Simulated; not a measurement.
# CH4AlBrGe: a spread of methods and bases, part 2 of 2

Gaussian basis; the settings change from run to run. The steps go on from the part before.

## (7) RPA/cc-pVTZ

This run has atoms shaken by 0.08 Å.

in.yaml

```yaml
crystal:
  periodic: [false, false, false]
  atoms:
    - {symbol: Br, position_ang: [-1.945746, 0.961748, 0.394914]}
    - {symbol: C, position_ang: [-0.139430, 0.550589, -0.767863]}
    - {symbol: Al, position_ang: [0.482450, 0.711378, 1.078698]}
    - {symbol: Ge, position_ang: [0.328452, -1.339361, -0.044009]}
    - {symbol: H, position_ang: [-0.356673, 0.793783, -1.862732]}
    - {symbol: H, position_ang: [1.108381, 1.929251, 2.145020]}
    - {symbol: H, position_ang: [1.314444, -1.828937, -0.982762]}
    - {symbol: H, position_ang: [-0.852875, -2.299696, -0.106763]}
basis:
  gaussian: {orbitals: cc-pVTZ}
hamiltonian: {xc: {name: HF}}
correlation: {method: rpa}
```

Started as:

```console
$ dft run in.yaml --threads 4 --pin off --events-out ev --progress --plain --max-ram 10444MiB
```

The log of the run:

```text
Functional definition: HF
  name "HF"
  cite "Fock, Z. Phys. 61, 126 (1930) doi:10.1007/BF01340294"
  parent pbe
  exchange = exact_x
  correlation = 0
1256 factors; integrals over basis functions are off by at most 1.1e-3 eV
mean field evaluation 1: about -134148.2258 eV, gradient 2.0e1 eV
mean field evaluation 2: about -134148.3602 eV, gradient 2.0e1 eV
mean field evaluation 4: about -134150.1004 eV, gradient 4.0e0 eV
mean field evaluation 8: about -134150.1710 eV, gradient 2.4e-1 eV
mean field -134150.17164330 eV, -4929.9278776392 hartree, gradient 3.9e-6 eV, S^2 0.000000; 0 other end points of the search recorded, 0 dependent functions left out
24 core orbitals not correlated: weight in the atoms' cores, before any rotation towards them, 1.000 or more for the frozen orbitals, at most 0.000 for the correlated occupied ones
reference -134150.17164330 eV, -4929.9278776392 hartree; 21, 21 occupied and 161, 161 virtual orbitals, 1256 factors
Total energy: -134171.47929838 eV, -4930.7109195204 hartree
```

Wall time 1.9 s (4 threads of AMD EPYC 9R45, shared host); peak memory 0.53 GiB.

## (8) PBE0/def2-mTZVP

Set apart from the defaults: coordinates scaled by 1.12.

in.yaml

```yaml
crystal:
  periodic: [false, false, false]
  atoms:
    - {symbol: Br, position_ang: [-2.083725, 1.174993, 0.390782]}
    - {symbol: C, position_ang: [-0.212696, 0.660510, -0.793643]}
    - {symbol: Al, position_ang: [0.639409, 0.903349, 1.191313]}
    - {symbol: Ge, position_ang: [0.302078, -1.430119, -0.067617]}
    - {symbol: H, position_ang: [-0.371392, 1.067648, -1.927125]}
    - {symbol: H, position_ang: [1.272203, 2.120595, 2.298541]}
    - {symbol: H, position_ang: [1.565661, -2.008782, -1.095665]}
    - {symbol: H, position_ang: [-1.008497, -2.552144, -0.059083]}
basis:
  gaussian: {orbitals: def2-mTZVP}
hamiltonian: {xc: {name: PBE0}}
output: {forces: true}
```

Same command.

The log of the run:

```text
Functional definition: PBE0
  name "PBE0"
  cite "Adamo & Barone, J. Chem. Phys. 110, 6158 (1999) doi:10.1063/1.478522"
  cite "Perdew, Burke & Ernzerhof, Phys. Rev. Lett. 77, 3865 (1996) doi:10.1103/PhysRevLett.77.3865"
  parent pbe
  parameter a = 0.25
  parameter kappa = 0.804
  parameter beta = 0.06672455060314922
  exchange = (1 - a)*pbe_x(kappa = kappa, mu = beta*pi^2/3) + a*exact_x
  correlation = pbe_c(beta = beta)
1170 factors; integrals over basis functions are off by at most 1.1e-3 eV
mean field evaluation 1: about -134235.9234 eV, gradient 4.5e1 eV
mean field evaluation 2: about -134219.9319 eV, gradient 7.6e1 eV
mean field evaluation 4: about -134240.7809 eV, gradient 4.3e0 eV
mean field evaluation 8: about -134240.8664 eV, gradient 2.9e-1 eV
mean field evaluation 16: about -134240.8666 eV, gradient 2.2e-4 eV
mean field -134240.86661050 eV, -4933.2608562083 hartree, gradient 3.9e-5 eV, S^2 0.000000; 0 other end points of the search recorded, 0 dependent functions left out
the calculation of the forces begins
reference -134240.86664488 eV, -4933.2608574718 hartree; 45, 45 occupied and 80, 80 virtual orbitals, 1170 factors
Total energy: -134240.86664488 eV, -4933.2608574718 hartree
Atom 0 at    -2.083725     1.174993     0.390782 Å, force     1.710492    -0.496338    -0.577627 eV/Å
Atom 1 at    -0.212696     0.660510    -0.793643 Å, force     0.042858    -0.149332     0.165832 eV/Å
Atom 2 at     0.639409     0.903349     1.191313 Å, force    -0.847370     0.025454    -1.569985 eV/Å
Atom 3 at     0.302078    -1.430119    -0.067617 Å, force    -0.527996     0.888243    -0.962913 eV/Å
Atom 4 at    -0.371392     1.067648    -1.927125 Å, force     0.201160    -0.879734     2.879191 eV/Å
Atom 5 at     1.272203     2.120595     2.298541 Å, force    -0.658215    -1.243605    -1.059740 eV/Å
Atom 6 at     1.565661    -2.008782    -1.095665 Å, force    -1.460856     0.632055     1.145374 eV/Å
Atom 7 at    -1.008497    -2.552144    -0.059083 Å, force     1.539928     1.223257    -0.020131 eV/Å
Dipole moment:     0.379983    -0.007557     0.088429 e Å
```

Wall time 1.1 s (4 threads of AMD EPYC 9R45, shared host).

Largest force 3.017 eV/Å, dipole 1.87 D.

## (9) revPBE0/ANO-RCC-VTZP

Set apart from the defaults: atoms shaken by 0.08 Å.

in.yaml

```yaml
crystal:
  periodic: [false, false, false]
  atoms:
    - {symbol: Br, position_ang: [-1.852134, 1.114337, 0.229612]}
    - {symbol: C, position_ang: [-0.153386, 0.684452, -0.613144]}
    - {symbol: Al, position_ang: [0.616660, 0.753112, 1.081577]}
    - {symbol: Ge, position_ang: [0.258709, -1.399390, -0.038770]}
    - {symbol: H, position_ang: [-0.311390, 1.019944, -1.777931]}
    - {symbol: H, position_ang: [1.090529, 2.015046, 1.976600]}
    - {symbol: H, position_ang: [1.412640, -1.715692, -0.910686]}
    - {symbol: H, position_ang: [-0.788774, -2.177695, -0.146742]}
basis:
  gaussian: {orbitals: ANO-RCC-VTZP}
hamiltonian: {xc: {name: revPBE0}}
output: {forces: true}
```

Launched as before.

The log of the run:

```text
Functional definition: revPBE0
  name "revPBE0"
  cite "Zhang & Yang, Phys. Rev. Lett. 80, 890 (1998) doi:10.1103/PhysRevLett.80.890"
  cite "Adamo & Barone, J. Chem. Phys. 110, 6158 (1999) doi:10.1063/1.478522"
  cite "Perdew, Burke & Ernzerhof, Phys. Rev. Lett. 77, 3865 (1996) doi:10.1103/PhysRevLett.77.3865"
  parameter a = 0.25
  parameter kappa = 1.245
  parameter beta = 0.06672455060314922
  exchange = (1 - a)*pbe_x(kappa = kappa, mu = beta*pi^2/3) + a*exact_x
  correlation = pbe_c(beta = beta)
1852 factors; their error is unknown
mean field evaluation 1: about -135726.3464 eV, gradient 4.9e1 eV
mean field evaluation 2: about -135713.8138 eV, gradient 7.9e1 eV
mean field evaluation 4: about -135731.9866 eV, gradient 3.7e0 eV
mean field evaluation 8: about -135732.0265 eV, gradient 3.2e-1 eV
mean field evaluation 16: about -135732.3995 eV, gradient 4.0e-4 eV
mean field -135732.39953912 eV, -4988.0736803378 hartree, gradient 2.2e-5 eV, S^2 0.000000; 0 other end points of the search recorded, 0 dependent functions left out
the calculation of the forces begins
reference -135732.39960580 eV, -4988.0736827882 hartree; 45, 45 occupied and 161, 161 virtual orbitals, 1852 factors
Total energy: -135732.39960580 eV, -4988.0736827882 hartree
Relativity: scalar
Atom 0 at    -1.852134     1.114337     0.229612 Å, force    -0.851877     0.178436     0.717986 eV/Å
Atom 1 at    -0.153386     0.684452    -0.613144 Å, force    -0.233706    -0.510108    -4.607194 eV/Å
Atom 2 at     0.616660     0.753112     1.081577 Å, force     0.335597     0.330480     0.822517 eV/Å
Atom 3 at     0.258709    -1.399390    -0.038770 Å, force     4.064634     5.557174     1.034120 eV/Å
Atom 4 at    -0.311390     1.019944    -1.777931 Å, force     0.801784    -0.921252     3.094838 eV/Å
Atom 5 at     1.090529     2.015046     1.976600 Å, force    -0.051616    -0.574219    -0.025875 eV/Å
Atom 6 at     1.412640    -1.715692    -0.910686 Å, force     0.693132    -0.413967    -0.583568 eV/Å
Atom 7 at    -0.788774    -2.177695    -0.146742 Å, force    -4.757948    -3.646545    -0.452824 eV/Å
Dipole moment:     0.133156    -0.158617    -0.014361 e Å
```

Run time: 4.6 s. Hardware: 4 threads of AMD EPYC 9R45, shared host; peak memory 0.96 GiB.

Largest force 6.962 eV/Å, dipole 1.00 D.

## (10) r2SCANh/aug-cc-pVDZ

Options: unrestricted orbitals, atoms shaken by 0.03 Å, the search for lower states set to full.

in.yaml

```yaml
crystal:
  periodic: [false, false, false]
  atoms:
    - {symbol: Br, position_ang: [-1.870195, 1.051769, 0.349992]}
    - {symbol: C, position_ang: [-0.179848, 0.600876, -0.712489]}
    - {symbol: Al, position_ang: [0.542092, 0.824593, 1.076780]}
    - {symbol: Ge, position_ang: [0.241543, -1.281588, -0.052862]}
    - {symbol: H, position_ang: [-0.368419, 0.936825, -1.693978]}
    - {symbol: H, position_ang: [1.177585, 1.864806, 2.062540]}
    - {symbol: H, position_ang: [1.420632, -1.795756, -0.965520]}
    - {symbol: H, position_ang: [-0.931690, -2.271302, -0.022102]}
basis:
  gaussian: {orbitals: aug-cc-pVDZ}
magnetization: {spin_polarized: true, initial_magnetization: 0}
hamiltonian: {xc: {name: r2SCANh}}
scf: {lower_state_search: full}
```

Launched as before.

The log of the run:

```text
Functional definition: r2SCANh
  name "r2SCANh"
  cite "Bursch, Neugebauer, Ehlert & Grimme, J. Chem. Phys. 156, 134105 (2022) doi:10.1063/5.0086040"
  cite "Furness, Kaplan, Ning, Perdew & Sun, J. Phys. Chem. Lett. 11, 8208 (2020) doi:10.1021/acs.jpclett.0c02405"
  cite "Furness, Kaplan, Ning, Perdew & Sun, J. Phys. Chem. Lett. 11, 9248 (2020) doi:10.1021/acs.jpclett.0c03077"
  parent r2scan
  parameter a = 0.1
  parameter k0 = 0.174
  parameter k1 = 0.065
  parameter a1 = 4.9479
  exchange = (1 - a)*r2scan_x(k0 = k0, k1 = k1, a1 = a1) + a*exact_x
  correlation = r2scan_c
1648 factors; integrals over basis functions are off by at most 1.1e-3 eV
mean field evaluation 1: about -134247.5247 eV, gradient 4.5e1 eV
mean field evaluation 2: about -134247.5268 eV, gradient 4.5e1 eV
mean field evaluation 4: about -134257.7811 eV, gradient 8.1e0 eV
mean field evaluation 8: about -134258.2909 eV, gradient 2.1e-1 eV
mean field evaluation 16: about -134258.2913 eV, gradient 6.9e-5 eV
mean field -134258.29125667 eV, -4933.9012001444 hartree, gradient 6.9e-5 eV, S^2 0.000000; 0 other end points of the search recorded, 0 dependent functions left out
reference -134258.29129366 eV, -4933.9012015036 hartree; 45, 45 occupied and 113, 113 virtual orbitals, 1648 factors
Total energy: -134258.29129366 eV, -4933.9012015036 hartree
```

It took 4.3 s on 4 threads of AMD EPYC 9R45, shared host; peak memory 0.86 GiB.

⟨S²⟩ 0.000.

## (11) All runs side by side

| level | charge | multiplicity | geometry | functions | energy (eV) | time |
| --- | --- | --- | --- | --- | --- | --- |
| PBEsol/6-31G | 0 | 1 | relaxed | 88 | -134112.721 | 1.4 s |
| wB97X-V/x2c-TZVPPall | 0 | 1 | relaxed | 225 | -135730.395 | 4.8 s |
| SVWN5/pcseg-2 | 0 | 1 | relaxed | 206 | -134044.863 | 0.85 s |
| B2PLYP/def2-SVP | 0 | 1 | scaled | 116 | -134217.543 | 1.1 s |
| CAM-B3LYP/def2-TZVPP | 0 | 3 | shaken | 225 | -134264.889 | 10 s |
| RPA/cc-pVTZ | 0 | 1 | shaken | 206 | -134171.479 | 1.9 s |
| PBE0/def2-mTZVP | 0 | 1 | scaled | 125 | -134240.867 | 1.1 s |
| revPBE0/ANO-RCC-VTZP | 0 | 1 | shaken | 206 | -135732.400 | 4.6 s |
| r2SCANh/aug-cc-pVDZ | 0 | 1 | shaken | 158 | -134258.291 | 4.3 s |

## (12) What came out

What follows sums up all 2 parts.

| quantity | value |
| --- | --- |
| runs | 9 |
| quickest | SVWN5/pcseg-2, 0.85 s |
| slowest | CAM-B3LYP/def2-TZVPP, 10 s |
| spread of total energies, same state and geometry | 1685.5 eV |
| dipole, same state and geometry | 0.59 to 0.68 D |

CAM-B3LYP/def2-TZVPP took 12 times as long as SVWN5/pcseg-2. The jobs differ in tasks and options as well as level. The totals spread over 1686 eV; they can't be compared across methods or bases. Some of these runs are scalar-relativistic and others not, which shifts the totals of all-electron atoms past neon by several eV an atom and more; core potentials, where a basis has them, take the core out of the total altogether. At the PBE0-D4/def2-TZVP geometry and in the same state, the sound runs without point charges leave forces up to 1.62 eV/Å (PBEsol/6-31G), against 7.0 eV/Å where the atoms were moved. At that geometry and state the dipole changes by 15 % between the lowest and highest value.
